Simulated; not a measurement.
Program: an electronic-structure code.

The input (input.yaml):

```yaml
crystal:
  lattice:
    - [0.683291, 4.559499, 5.050537]
    - [0.683291, -4.559499, 5.050537]
    - [5.402773, 0.0, 0.0]
  atoms:
    - { symbol: Li, position: [0.82638389, 0.35143761, 0.29272402] }
    - { symbol: Li, position: [0.61683621, 0.16673282, 0.1347288] }
    - { symbol: Li, position: [0.17497391, 0.055214, 0.38161754] }
    - { symbol: Li, position: [0.25878492, 0.42873076, 0.20137234] }
    - { symbol: Zr, position: [0.51409077, 0.72458893, 0.34103744] }
    - { symbol: Zr, position: [0.96050149, 0.76963824, 0.11555787] }
    - { symbol: O, position: [0.21110359, 0.76245816, 0.30634979] }
    - { symbol: O, position: [0.53074525, 0.43287121, 0.22209388] }
    - { symbol: O, position: [0.19462829, 0.29412881, 0.53189777] }
    - { symbol: O, position: [0.93083509, 0.07050963, 0.19773001] }
    - { symbol: O, position: [0.33350172, 0.21454889, 0.97758361] }
    - { symbol: O, position: [0.00226622, 0.4810831, 0.00672484] }
    - { symbol: Li, position: [0.12563626, 0.63438932, 0.64562972] }
    - { symbol: Li, position: [0.66455435, 0.55890862, 0.86018565] }
    - { symbol: Li, position: [0.80406425, 0.95568503, 0.65195446] }
    - { symbol: Zr, position: [0.05445656, 0.21091198, 0.86433905] }
    - { symbol: Zr, position: [0.49507793, 0.28085578, 0.64394284] }
    - { symbol: O, position: [0.76125571, 0.27785278, 0.71392215] }
    - { symbol: O, position: [0.05451307, 0.92173044, 0.77473219] }
    - { symbol: O, position: [0.66884844, 0.80384551, -0.0022352] }
    - { symbol: O, position: [0.41795582, 0.56952642, 0.70693455] }
    - { symbol: O, position: [0.7902323, 0.69974492, 0.47333683] }
    - { symbol: O, position: [0.525073, 0.04308111, 0.4121846] }
basis:
  ecutwfc: 420.0
kpoints:
  mp_grid: { grid: [2, 2, 2] }
hamiltonian:
  xc: pbe
scf:
  occupations: { method: fermi_dirac, width: 0.05 }
  lower_state_search: "off"
  max_iter: 90
md:
  timestep: 1
  n_steps: 25
  ensemble: nve
  temperature: 1170.0
  initial_velocities: maxwell_boltzmann
  seed: 888575
  friction: 0.02
  temperature_schedule: [{ n_steps: 10, end_temperature: 100.0 }]
```

Launched with:

```bash
$ dft run input.yaml --threads 1 --pin off --max-ram 3072MiB --backend cpu --events-out ev --progress --plain --runs-dir out
```

Task: What does the program answer?

Result: The program refused the input.

```
Error: invalid value for `md.friction`: only applies to ensemble: nvt_langevin or npt_langevin — drop it or switch ensemble
```

Run time: the PBE dynamics run behind this (23 atoms in its input) lasted 0.03 s of wall time on one thread of AMD EPYC 7R13 (Zen 3). The host was shared with other jobs. The program was a development build.
